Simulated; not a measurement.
# PtRh3 (Pm-3m): equation of state

Aim: energy against volume of PtRh3 in PBEsol, for its equilibrium volume and stiffness.

Everything below comes from runs of the program. Logs are shortened: lines on timing, memory, paths and dates and some standing lists are left out, and cuts for length are marked.

## (1) The crystal as given

It takes space group Pm-3m (No. 221, cubic). The conventional cell has a = 3.840 Å, b = 3.840 Å, c = 3.840 Å, α = 90.00°, β = 90.00°, γ = 90.00°. Pt (site symmetry m-3m) is surrounded by 12 Rh at 2.72 Å. Rh (site symmetry 4/mmm) is surrounded by 4 Pt at 2.72 Å and 8 Rh at 2.72 Å.

The cell comes from a database or a generator and needn't be the stable form of this composition.

## (2) Equation of state, PBEsol

Potentials or basis: all-electron LAPW, scalar-relativistic.

This step only gathers the single runs of the series.

What came out:

```
Equilibrium volume                      : 13.86 Å³/atom
Bulk modulus                            : 295 GPa
Pressure derivative of the bulk modulus : 5.2
```

Energy against volume, from the lowest point:
```
volume (Å³/atom)  energy (meV/atom)
          13.311              21.90
          13.595               4.95
          13.878               0.00
          14.161               5.64
          14.444              20.61
          14.728              43.78
          15.011              74.17
```

Run time: the PBEsol equation of state behind this (4 atoms in its input) took 1.7 min of wall time on 2 threads of AMD EPYC 7R43 (Zen 3). The host was shared with other jobs. The program was a development build.
